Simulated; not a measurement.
# Te3Pt2: La on a Pt site, part 2 of 3

What does La on a Pt site do to the electrons of Te3Pt2 (C2/m host)? The defect is relaxed in a supercell and its densities are compared with the perfect crystal's.

DFT PBE, scalar-relativistic, plane waves, PAW. The steps go on from the part before.

**4. The neutral defect**

input.yaml

```yaml
crystal:
  lattice:
    - [6.957918, -4.017536, 0.0]
    - [6.957918, 4.017536, 0.0]
    - [-2.337081, 0.0, 17.762142]
  atoms:
    - { symbol: Te, position: [0.1032373909, 0.1019317983, 0.7446903443], spin: 0.2 }
    - { symbol: Te, position: [0.0955978952, 0.6690806657, 0.7540849047], spin: 0.2 }
    - { symbol: Te, position: [0.669609626, 0.0958683445, 0.7541536788], spin: 0.2 }
    - { symbol: Te, position: [0.6155793571, 0.6152440325, 0.7359566357] }
    - { symbol: Te, position: [0.4785558946, 0.4795251963, 0.8873490374] }
    - { symbol: Te, position: [0.4811135041, 0.9788917431, 0.8885207961] }
    - { symbol: Te, position: [0.9782585685, 0.4817228516, 0.8885191217] }
    - { symbol: Te, position: [0.9855211692, 0.986400352, 0.8980387783] }
    - { symbol: Te, position: [0.4451665669, 0.4442718808, 0.5582823154], spin: 0.2 }
    - { symbol: Te, position: [0.4363391599, 0.8920168737, 0.5683843617], spin: 0.2 }
    - { symbol: Te, position: [0.8922677329, 0.4367601654, 0.5684310988], spin: 0.2 }
    - { symbol: Te, position: [0.9229464034, 0.9226759558, 0.578057922] }
    - { symbol: Te, position: [0.3784279457, 0.3782084673, 0.2622090019] }
    - { symbol: Te, position: [0.3772817434, 0.8803159366, 0.2608277632] }
    - { symbol: Te, position: [0.8805000389, 0.3769522733, 0.2608036202] }
    - { symbol: Te, position: [0.8816350475, 0.8812450466, 0.2595597518] }
    - { symbol: Te, position: [0.0186621951, 0.0193286001, 0.1126166705] }
    - { symbol: Te, position: [0.0255008665, 0.5182827374, 0.113567386] }
    - { symbol: Te, position: [0.517465019, 0.0264422596, 0.1136147837] }
    - { symbol: Te, position: [0.5192556793, 0.519837558, 0.1142597429] }
    - { symbol: Te, position: [0.0701312946, 0.0702364228, 0.4190359759] }
    - { symbol: Te, position: [0.0693723125, 0.5733404877, 0.4176461883] }
    - { symbol: Te, position: [0.5734235342, 0.0691687813, 0.4176345726] }
    - { symbol: Te, position: [0.5743189162, 0.5741629229, 0.4128433274] }
    - { symbol: La, position: [0.2899478433, 0.289404527, 0.6606202952], spin: 0.2 }
    - { symbol: Pt, position: [0.2700004264, 0.7659999606, 0.6558917348] }
    - { symbol: Pt, position: [0.76708751, 0.2696972805, 0.6559233944] }
    - { symbol: Pt, position: [0.7701354928, 0.7706699636, 0.6582375431] }
    - { symbol: Pt, position: [0.2249121303, 0.2247842456, 0.3411071176] }
    - { symbol: Pt, position: [0.2253821747, 0.7253224972, 0.3391952891] }
    - { symbol: Pt, position: [0.7254258641, 0.2251964476, 0.3391709983] }
    - { symbol: Pt, position: [0.72693546, 0.7266854221, 0.3362208818] }
    - { symbol: Pt, position: [0.1746214334, 0.1752724795, 0.0440959427] }
    - { symbol: Pt, position: [0.1768582038, 0.6728387431, 0.0425315739] }
    - { symbol: Pt, position: [0.6723388357, 0.1773208786, 0.0424818774] }
    - { symbol: Pt, position: [0.6763840079, 0.6769246245, 0.0461036565] }
    - { symbol: Pt, position: [0.3247510342, 0.32535428, 0.9592548432] }
    - { symbol: Pt, position: [0.3348131866, 0.821647804, 0.96291767] }
    - { symbol: Pt, position: [0.8209985567, 0.3353142641, 0.962851274] }
    - { symbol: Pt, position: [0.8251720127, 0.8256905115, 0.9601610924] }
magnetization:
  spin_polarized: true
basis:
  ecutwfc: 420
  fft_grid_basis: typed
kpoints:
  mp_grid: { grid: [2, 2, 1] }
hamiltonian:
  xc: pbe
  pseudopotentials: { kind: paw }
scf:
  occupations: { method: gaussian, width: 0.05 }
output:
  forces: true
  stress: false
  eigenvalues: true
  bader: true
  write_density: true
  volumetric_format: npy
  populations: true
```

Command:

```sh
$ dft run input.yaml --threads 8 --pin off --max-ram 16384MiB --backend cpu --events-out ev --progress --plain --runs-dir out
```

The log of the run:

```text
Warning: RAYON_NUM_THREADS=8 ignored (pool sized by the plan → 8); use --threads N
La: projections on atomic orbitals take those of the free atom [Kr 4d10] 4f0 5s2 5p6 5d1 6s2, of charge +0.00 (hamiltonian.pseudopotentials.projection_atoms); the dataset's partial waves leave at most 1.9e-5 of an orbital's norm unspanned inside its sphere
[... 10 set-up lines as earlier in the session ...]
Crystal: 40 atoms, lattice volume = 993.035 Å³
Basis set: ecut = 420 eV, 19463 PW (Γ), exchange–correlation on 108×108×240 points (8 copies of the dense FFT grid, shifted against one another)
Bands: 400, of which v1, the nominal top of the filled ones, is band 333 counted from 1 (332 counted from 0)
[... 2 set-up lines as earlier in the session ...]
Magnetic group: BNS 1.1 (UNI 1), of the structure as read, at distance tolerance 1.0e-4 Å
k-points: 4
[... 7 set-up lines as earlier in the session ...]
Initial density: superposition of atomic densities (chi_scale 0.1, normalization cell, long waves kept (reshape's long-wave potential 0.97 eV rms))
Starting moments: Σ|m| = 1.4 μB on 7 of 40 sites
[... 2 set-up lines as earlier in the session ...]
SCF iter   1: F=—  HF=-361711.004806 eV  |F-HF|=—  |Δ(HF+E_count)|=         —  Δρ=1.61e-1 (↑1.58e-1 ↓1.61e-1)  dr2=3.59e3  dr2_m=3.39e-2  M=0.140 μB ∫|m|=0.225 μB  β_m=0.30  ethr=3.10e-3  ⟨swp⟩=6.0  Hψ=11762  notcnv=0  defer=48
Mixer restart at iter 1: flushing history
preconditioner: auto → Kerker (q_TF=auto, 2.552 Å⁻¹)  [metal: Δε(μ)=0.022 eV  Ē_g=7.654 eV  σ=0.050 eV  W_gap=0.25  n_scr=284 (ndim 8)  ℏωp=20.3 eV  f_vac=0.006  D(μ)=48.32/eV (n_scr^D=434)]
spin=Collinear: Kerker preconditioning applied to the charge; magnetization (m = ρ↑ − ρ↓) channel mixes plain (no charge-response kernel on spin).
SCF iter   2: F=—  HF=-361664.665660 eV  |F-HF|=—  |Δ(HF+E_count)|=    4.63e1  Δρ=4.05e-2 (↑4.05e-2 ↓3.90e-2)  dr2=1.79e2  dr2_m=1.75e-2  M=0.181 μB ∫|m|=0.222 μB  β_m=0.27  ethr=3.10e-3  ⟨swp⟩=4.0  Hψ=7137  notcnv=0  defer=470
SCF iter   3: F=—  HF=-361653.323251 eV  |F-HF|=—  |Δ(HF+E_count)|=    1.13e1  Δρ=3.17e-2 (↑3.17e-2 ↓3.07e-2)  dr2=1.22e2  dr2_m=1.04e-2  M=0.128 μB ∫|m|=0.163 μB  β_m=0.52  ethr=3.10e-3  ⟨swp⟩=2.0  Hψ=4600  notcnv=0  defer=470
SCF iter   4: F=—  HF=-361630.910094 eV  |F-HF|=—  |Δ(HF+E_count)|=    2.24e1  Δρ=5.88e-3 (↑5.87e-3 ↓5.88e-3)  dr2=3.51e1  dr2_m=1.81e-4  M=0.032 μB ∫|m|=0.045 μB  β_m=0.64  ethr=3.10e-3  ⟨swp⟩=3.8  Hψ=6188  notcnv=0  defer=462
SCF iter   5: F=—  HF=-361690.519458 eV  |F-HF|=—  |Δ(HF+E_count)|=    5.96e1  Δρ=1.72e-1 (↑1.72e-1 ↓1.72e-1)  dr2=2.32e3  dr2_m=2.59e-4  M=-0.013 μB ∫|m|=0.029 μB  β_m=0.82  ethr=3.10e-3  ⟨swp⟩=4.0  Hψ=6450  notcnv=0  defer=460  recentre
SCF iter   6: F=—  HF=-361631.061577 eV  |F-HF|=—  |Δ(HF+E_count)|=    5.95e1  Δρ=8.49e-3 (↑8.43e-3 ↓8.49e-3)  dr2=7.66e0  dr2_m=5.46e-5  M=0.008 μB ∫|m|=0.018 μB  β_m=0.66  ethr=3.10e-3  ⟨swp⟩=3.0  Hψ=6252  notcnv=0  defer=470
SCF iter   7: F=—  HF=-361631.085550 eV  |F-HF|=—  |Δ(HF+E_count)|=   2.40e-2  Δρ=7.72e-3 (↑7.58e-3 ↓7.72e-3)  dr2=3.71e0  dr2_m=1.03e-4  M=-0.002 μB ∫|m|=0.018 μB  β_m=0.83  ethr=1.15e-3  ⟨swp⟩=2.0  Hψ=3732  notcnv=0  defer=476
SCF iter   8: F=—  HF=-361629.600911 eV  |F-HF|=—  |Δ(HF+E_count)|=    1.48e0  Δρ=3.37e-3 (↑3.32e-3 ↓3.37e-3)  dr2=1.00e0  dr2_m=2.09e-5  M=-0.003 μB ∫|m|=0.011 μB  β_m=0.92  ethr=5.59e-4  ⟨swp⟩=3.0  Hψ=5466  notcnv=0  defer=476
SCF iter   9: F=—  HF=-361629.485058 eV  |F-HF|=—  |Δ(HF+E_count)|=   1.16e-1  Δρ=2.76e-3 (↑2.75e-3 ↓2.76e-3)  dr2=4.43e-1  dr2_m=1.41e-6  M=-0.001 μB ∫|m|=0.003 μB  β_m=0.96  ethr=1.50e-4  ⟨swp⟩=5.8  Hψ=5930  notcnv=0  defer=476
[... 1 line left out ...]
preconditioner: auto → Resta (q_TF=auto, 2.552 Å⁻¹)  ε∞=6.8  [insulator: Δε(μ)=0.062 eV  Ē_g=8.532 eV  σ=0.050 eV  W_gap=0.61  n_scr=284 (ndim 8)  ℏωp=20.5 eV  f_vac=0.017  D(μ)=22.71/eV (n_scr^D=146)  ε∞_Penn≈6.8]
spin=Collinear: Resta preconditioning applied to the charge; magnetization (m = ρ↑ − ρ↓) channel mixes plain (no charge-response kernel on spin).
[... 2 lines left out ...]
SCF iter  13: F=—  HF=-361629.375838 eV  |F-HF|=—  |Δ(HF+E_count)|=   7.18e-3  Δρ=1.45e-4 (↑1.45e-4 ↓1.45e-4)  dr2=5.49e-3  dr2_m=1.23e-8  M=-0.000 μB ∫|m|=0.000 μB  β_m=0.81  ethr=5.61e-6  ⟨swp⟩=2.0  Hψ=4484  notcnv=0  defer=476
SCF iter  14: F=—  HF=-361629.375690 eV  |F-HF|=—  |Δ(HF+E_count)|=   1.48e-4  Δρ=7.46e-5 (↑7.46e-5 ↓7.44e-5)  dr2=9.74e-4  dr2_m=1.94e-9  M=-0.000 μB ∫|m|=0.000 μB  β_m=0.76  ethr=8.26e-7  ⟨swp⟩=2.0  Hψ=3232  notcnv=0  defer=476
SCF iter  15: F=—  HF=-361629.375626 eV  |F-HF|=—  |Δ(HF+E_count)|=   6.39e-5  Δρ=2.66e-5 (↑2.65e-5 ↓2.66e-5)  dr2=8.11e-5  dr2_m=3.57e-10  M=-0.000 μB ∫|m|=0.000 μB  β_m=0.83  ethr=1.46e-7  ⟨swp⟩=2.0  Hψ=4416  notcnv=0  defer=476
SCF iter  16: F=—  HF=-361629.375626 eV  |F-HF|=—  |Δ(HF+E_count)|=   4.62e-7  Δρ=1.59e-5 (↑1.59e-5 ↓1.59e-5)  dr2=6.78e-5  dr2_m=3.01e-11  M=-0.000 μB ∫|m|=0.000 μB  β_m=0.71  ethr=1.22e-8  ⟨swp⟩=2.0  Hψ=4414  notcnv=0  defer=476
SCF iter  17: F=—  HF=-361629.375623 eV  |F-HF|=—  |Δ(HF+E_count)|=   2.70e-6  Δρ=6.73e-6 (↑6.73e-6 ↓6.73e-6)  dr2=3.98e-6  dr2_m=4.71e-12  M=-0.000 μB ∫|m|=0.000 μB  β_m=0.71  ethr=1.02e-8  ⟨swp⟩=1.0  Hψ=3200  notcnv=0  defer=476
SCF iter  18: F=—  HF=-361629.375624 eV  |F-HF|=—  |Δ(HF+E_count)|=   5.16e-7  Δρ=2.74e-6 (↑2.74e-6 ↓2.74e-6)  dr2=1.74e-6  dr2_m=1.14e-12  M=-0.000 μB ∫|m|=0.000 μB  β_m=0.74  ethr=5.98e-10  ⟨swp⟩=2.0  Hψ=3950  notcnv=0  defer=476
SCF iter  19: F=—  HF=-361629.375624 eV  |F-HF|=—  |Δ(HF+E_count)|=   1.77e-7  Δρ=1.90e-6 (↑1.90e-6 ↓1.90e-6)  dr2=3.73e-7  dr2_m=6.56e-13  M=-0.000 μB ∫|m|=0.000 μB  β_m=0.71  ethr=2.62e-10  ⟨swp⟩=1.5  Hψ=3342  notcnv=0  defer=476
SCF iter  20: F=—  HF=-361629.375624 eV  |F-HF|=—  |Δ(HF+E_count)|=   2.96e-8  Δρ=1.02e-6 (↑1.02e-6 ↓1.02e-6)  dr2=1.68e-7  dr2_m=1.90e-13  M=-0.000 μB ∫|m|=0.000 μB  β_m=0.65  ethr=5.61e-11  ⟨swp⟩=2.0  Hψ=4074  notcnv=0  defer=476
SCF iter  21: F=—  HF=-361629.375624 eV  |F-HF|=—  |Δ(HF+E_count)|=   1.29e-8  Δρ=8.95e-7 (↑8.95e-7 ↓8.94e-7)  dr2=3.65e-7  dr2_m=1.71e-13  M=-0.000 μB ∫|m|=0.000 μB  β_m=0.52  ethr=1.50e-11  ⟨swp⟩=13.0  Hψ=16472  notcnv=0
SCF iter  22: F=-361629.375624 eV  HF=-361629.375624 eV  |F-HF|=3.71e-8  |Δ(HF+E_count)|=   8.38e-9  Δρ=3.73e-7 (↑3.73e-7 ↓3.73e-7)  dr2=4.42e-8  dr2_m=2.23e-14  M=-0.000 μB ∫|m|=0.000 μB  ethr=1.50e-11  ⟨swp⟩=1.0  Hψ=6432  notcnv=0
SCF 1 converged in 22 iterations: F = -361629.375624 eV  dr2 = 4.42e-8
WARN: the starting moments were not kept: the SCF closed with an absolute magnetisation of 8.2e-7 μB, where they sum to 1.4 μB in size (7 sites). That is at most 0.1 of that sum. Measured as dr2_m measures the in/out step, that magnetisation stands 7.0e-15 eV from none, at or under the dr2_threshold of 1.0e-7 eV: it is no larger than a step whose dr2_m would equal this threshold. The system may hold no moment; this SCF shows only that its start led to no more than that. To try another start: raise the starting moments (crystal.atoms[].spin, magnetization.per_species, magnetization.initial_magnetization, or on a non-collinear deck that types none of these the spinor_matrix: blocks that start its atoms; where the total moment is fixed, keep their sum and leave initial_magnetization as it is; typed ones take the place of any that the run laid by itself, positive ones on a crystal's lanthanoids without a Hubbard term where scf.initial_density.shell_occupations: [] is typed) or, if the notice of its spin-set hold's release reads "site moments contracting" or "site moments show no strong build", lengthen the hold (scf.mixing.spin_hold: { on: { confirm: 4 } }). Each may lead to a state that holds a moment. A second SCF, from the converged charge density, with the starting moments and any scf.initial_density.shell_occupations laid on it anew, would have followed, and was not run: the deck does not ask for one (magnetization.retry_lost_moments is false, the default). To let it run, set magnetization.retry_lost_moments: true and run the deck again, where that key's refused combinations let it; where memory then withholds it, that run's warning says so.
SCF converged after 22 iterations
Magnetization: -0.0000 μB (332.5000 up, 332.5000 down)
Absolute magnetization: 0.0000 μB (∫|ρ↑−ρ↓|, with the PAW one-centre terms)
Spin contamination: 0.0000 ħ² per cell (⟨S²⟩ above its minimum at these occupations)
Per-site moments (μB) at R_I (Å): [(-5.414278715023933e-9, 1.1301661454662901), (-2.7552148877145758e-9, 1.1387305305491506), (-1.3186634694056398e-8, 1.1387549141432969), (-6.651029317780926e-9, 1.1191833464846455), (-7.915768998714673e-10, 1.089155898875417), (-6.018539607038176e-9, 1.0880239660875526), (-1.4527676902096617e-8, 1.0878013229499164), (-5.5674949804355617e-8, 1.08044508515728), (-5.2139808387166775e-9, 1.1385130216037715), (5.7108410152925e-10, 1.1262019448720368), (-5.731542417828741e-9, 1.126018769702047), (-4.214808391517379e-9, 1.1154830515877512), (-1.9878387443324462e-10, 1.1124219387269454), (2.5696094188960196e-9, 1.1139257260407092), (4.028404479549633e-9, 1.1142035135121087), (1.287477253596647e-9, 1.1134987139599646), (-2.8062186817100534e-9, 1.084469609769616), (-2.1225763762160353e-8, 1.0788332320354104), (-1.959131164194117e-8, 1.078565176195988), (-2.968736495270164e-8, 1.0841222577825815), (-5.399614107087878e-9, 1.1165810991122602), (-5.798180695100035e-9, 1.1148898532100948), (-2.096435866329077e-9, 1.114741225631953), (-7.0869074298661645e-9, 1.1031897853116257), (-8.571948897611752e-9, 1.240828579623504), (-3.288240642996358e-9, 1.1154830515877512), (3.3213080200110353e-9, 1.1154892865548078), (3.0372224943429498e-9, 1.1188100670449965), (3.72977092386295e-9, 1.114741225631953), (-3.0237266531934387e-10, 1.106665933007239), (3.975388815597454e-10, 1.1068199024869396), (-6.6268691345643664e-9, 1.1031897853116257), (-1.8161080567490663e-8, 1.078565176195988), (-1.9521104109138832e-8, 1.080172890529316), (-1.1897802552575249e-8, 1.0802005982413951), (-2.5553038993326128e-8, 1.0883013837699012), (-5.992973940467773e-9, 1.089155898875417), (3.267044385150856e-10, 1.0816085431829856), (-1.3148220329824851e-8, 1.08044508515728), (-9.380523702972044e-9, 1.0817890042089224)]
Free energy (F): -361629.375624 eV
Harris-Foulkes:  -361629.375624 eV  (|F-HF|=3.71e-8)
Internal energy: -361629.346413 eV  (E = F + TS)
E sigma→0 (E₀):  -361629.361018 eV
Entropy (-TS):   -0.029211 eV (-0.730 meV/atom)
Fermi energy:    13.205755 eV
--- Per-component energies (eV) ---
  E_band       = -9412.895150
  E_kinetic    = 14115.622995
  E_local      = -69821.244145  (includes V_loc(G=0)·N_el)
  E_nonlocal   = -4358.284349
  E_hartree    = 35692.420164
  E_xc         = -7061.823289
  E_vxc        = -7207.063360  (∫ρ·V_xc dr)
  E_paw        = -259132.033088  (= ΣΔE_a)
  E_vpaw       = -13526.751240  (= ΣTr[D̂ρ^β])
  E_aug_tail   = -0.001148  (compensation charges beyond the density's cutoff)
  E_ewald      = -71064.003553
  E_smearing   = -0.029211  (= −TS)
  E_closure    = -0.000000  (closes the sum)
  Σ components = -361629.375624   (vs F -361629.375624, Δ=0.00e0)
--- Forces (eV/Å), atoms counted from 1 ---
  atom   1  Te    -0.00820286     0.00388453    -0.00881453
  atom   2  Te    -0.00387187    -0.00746747    -0.01599911
  atom   3  Te    -0.00821218     0.00815360    -0.02251997
  atom   4  Te     0.00553654     0.00114231     0.00484568
  atom   5  Te     0.01438119    -0.00367215     0.01118706
  atom   6  Te    -0.00056352    -0.00295853     0.00412011
  atom   7  Te    -0.00333478     0.00182930     0.00406143
  atom   8  Te     0.02881445    -0.00566016     0.00215089
  atom   9  Te     0.00136032     0.00028459    -0.00749079
  atom  10  Te    -0.00181898    -0.00394507    -0.00154497
  atom  11  Te    -0.00166934     0.00161392    -0.00195967
  atom  12  Te    -0.00241235     0.00070709     0.00272698
  atom  13  Te    -0.00301072     0.00162829    -0.00554848
  atom  14  Te    -0.00326547     0.00208861    -0.00826593
  atom  15  Te    -0.00013011     0.00024043    -0.00631906
  atom  16  Te    -0.00479645     0.00163910    -0.00270222
  atom  17  Te     0.00459145    -0.00154996     0.00646114
  atom  18  Te     0.00839498     0.00093317     0.01220824
  atom  19  Te     0.00559083    -0.00718734     0.00950580
  atom  20  Te     0.00718709    -0.00179646     0.01287425
  atom  21  Te     0.00458347    -0.00348467     0.00502460
  atom  22  Te     0.00242799    -0.00310277     0.00027329
  atom  23  Te     0.00424012     0.00019984     0.00071641
  atom  24  Te    -0.01045020    -0.00002781     0.01002827
  atom  25  La     0.02940366    -0.00025689    -0.00072076
  atom  26  Pt    -0.00334932     0.00379531     0.00563230
  atom  27  Pt    -0.01220730    -0.00294793     0.00601466
  atom  28  Pt    -0.00460326     0.00012073     0.00680613
  atom  29  Pt    -0.00295718     0.00003254     0.00211094
  atom  30  Pt     0.00388840    -0.00169062     0.00334319
  atom  31  Pt     0.00158953     0.00150101     0.00327818
  atom  32  Pt     0.00182334     0.00086123    -0.00254401
  atom  33  Pt    -0.01152439     0.00246900    -0.00108466
  atom  34  Pt    -0.00949251     0.00439137    -0.00667118
  atom  35  Pt    -0.00957344     0.00152418    -0.00392330
  atom  36  Pt     0.00115552     0.00349826     0.00294682
  atom  37  Pt    -0.00038701    -0.00126401    -0.00813957
  atom  38  Pt    -0.00588177    -0.00253927    -0.00626141
  atom  39  Pt    -0.00303333     0.00709409    -0.00226451
  atom  40  Pt    -0.01021831    -0.00008097    -0.00359285
  max |Σ_I F_I| component: 5.06e-5 eV/Å
--- Band table (eV; the first three rows and the last of 8) ---
[... 4 lines left out ...]
--- Löwdin populations: 40 sites ---
  site symbol       q [e]    m [muB]
     0     Te     16.0310    -0.0000
     1     Te     15.9819    -0.0000
     2     Te     15.9804    -0.0000
     3     Te     15.9905    -0.0000
     4     Te     15.9549     0.0000
     5     Te     15.9527    -0.0000
     6     Te     15.9528    -0.0000
     7     Te     15.7006    -0.0000
     8     Te     16.0022    -0.0000
     9     Te     16.0277     0.0000
    10     Te     16.0273    -0.0000
    11     Te     16.0044    -0.0000
    12     Te     15.9651     0.0000
    13     Te     15.9810     0.0000
    14     Te     15.9811     0.0000
    15     Te     16.0237     0.0000
    16     Te     15.8827    -0.0000
    17     Te     15.8985    -0.0000
    18     Te     15.9001    -0.0000
    19     Te     15.9063    -0.0000
    20     Te     15.9978    -0.0000
    21     Te     16.0113    -0.0000
    22     Te     16.0111    -0.0000
    23     Te     15.8518    -0.0000
    24     La     10.9701    -0.0000
    25     Pt     17.7455    -0.0000
    26     Pt     17.7456     0.0000
    27     Pt     17.7551     0.0000
    28     Pt     17.7726     0.0000
    29     Pt     17.7769    -0.0000
    30     Pt     17.7769     0.0000
    31     Pt     17.7813    -0.0000
    32     Pt     17.8780    -0.0000
    33     Pt     17.8910    -0.0000
    34     Pt     17.8909    -0.0000
    35     Pt     17.9167    -0.0000
    36     Pt     17.9009    -0.0000
    37     Pt     17.9145     0.0000
    38     Pt     17.9137    -0.0000
    39     Pt     17.9056    -0.0000
  spilling = 0.005185 (of n_electrons = 665.000000)
--- Bader charges: 40 sites ---
  site symbol  charge [e]  shift [e]    m [muB]
     0     Te     -0.0942     0.0000     0.0000
     1     Te     -0.1119     0.0000     0.0000
     2     Te     -0.1110     0.0000     0.0000
     3     Te      0.2170     0.0002     0.0000
     4     Te      0.3090     0.0007     0.0000
     5     Te      0.3231     0.0008     0.0000
     6     Te      0.3230     0.0008     0.0000
     7     Te      0.5554     0.0009     0.0000
     8     Te     -0.1355     0.0000     0.0000
     9     Te     -0.0996     0.0000     0.0000
    10     Te     -0.0989     0.0000     0.0000
    11     Te      0.2186     0.0002     0.0000
    12     Te      0.2434     0.0003     0.0000
    13     Te      0.2356     0.0002     0.0000
    14     Te      0.2355     0.0002     0.0000
    15     Te      0.2039     0.0003     0.0000
    16     Te      0.3853     0.0008     0.0000
    17     Te      0.3763     0.0010     0.0000
    18     Te      0.3749     0.0010     0.0000
    19     Te      0.3733     0.0008     0.0000
    20     Te      0.2246     0.0002     0.0000
    21     Te      0.2151     0.0002     0.0000
    22     Te      0.2152     0.0002     0.0000
    23     Te      0.3774     0.0004     0.0000
    24     La      1.5079     0.0000     0.0000
    25     Pt     -0.4579     0.0002     0.0000
    26     Pt     -0.4575     0.0002     0.0000
    27     Pt     -0.4530     0.0002     0.0000
    28     Pt     -0.4613     0.0004     0.0000
    29     Pt     -0.4808     0.0005     0.0000
    30     Pt     -0.4809     0.0005     0.0000
    31     Pt     -0.4839     0.0006     0.0000
    32     Pt     -0.3723     0.0011     0.0000
    33     Pt     -0.3704     0.0010     0.0000
    34     Pt     -0.3702     0.0010     0.0000
    35     Pt     -0.3728     0.0007     0.0000
    36     Pt     -0.3603     0.0008     0.0000
    37     Pt     -0.3791     0.0007     0.0000
    38     Pt     -0.3791     0.0008     0.0000
    39     Pt     -0.3839     0.0008     0.0000
  estimated error of the sums over rays = 4.7e-4 e
```

It took 2.7 min on 8 threads of Arm Neoverse V2, shared host; peak memory 10 GiB.

Density of the defect cell less that of the perfect one in a lattice plane of the grid's cell (edges 8.03 and 8.03 Å, at 0.656 of the third edge), which holds La and Pt.

Values in e/Å³, 12 rows by 12 columns:
```
 0.01  0.00 -0.12 -0.23 -0.08 -0.05 -0.04 -0.03 -0.07 -0.15 -0.03  0.01
 0.00  0.04  0.30 -1.15 -0.88 -0.06 -0.02  0.01  0.38 -0.62 -0.70 -0.03
-0.04 -0.01  0.51  1.25 -0.80 -0.17 -0.02  0.00  0.38  0.94 -0.68 -0.16
-0.08 -0.07 -0.02  0.59  0.73 -0.03 -0.02 -0.02  0.01  0.37  0.32 -0.08
-0.06 -0.10 -0.09 -0.02  0.02 -0.01 -0.01 -0.02 -0.02  0.00  0.01 -0.03
-0.06 -0.09 -0.10 -0.06 -0.06 -0.06 -0.04 -0.01 -0.02 -0.02 -0.02 -0.04
-0.07 -0.12 -0.01  0.26  0.06 -0.09 -0.07 -0.01 -0.04 -0.17 -0.06 -0.05
-0.06 -0.15 -1.59 -6.53 -0.80  0.06 -0.06  0.01  0.63 -0.81 -0.84 -0.08
-0.06 -0.10 -0.59 -7.23 -6.54  0.27 -0.06 -0.03  0.54  1.20 -1.02 -0.22
-0.06 -0.07 -0.16 -0.59 -1.58  0.00 -0.10 -0.09 -0.02  0.49  0.35 -0.10
-0.03 -0.05 -0.07 -0.10 -0.15 -0.11 -0.09 -0.10 -0.08 -0.01  0.04  0.00
-0.01 -0.03 -0.06 -0.06 -0.06 -0.07 -0.06 -0.06 -0.08 -0.04  0.00  0.01
```
Columns run along the first of these edges and rows up along the second, over one cell in 12 and 12 even steps from the bottom left corner. Atoms in the plane (fractional): La at (0.29, 0.29), Pt at (0.27, 0.77), Pt at (0.77, 0.27), Pt at (0.77, 0.77).

[end of part 2 of 3]
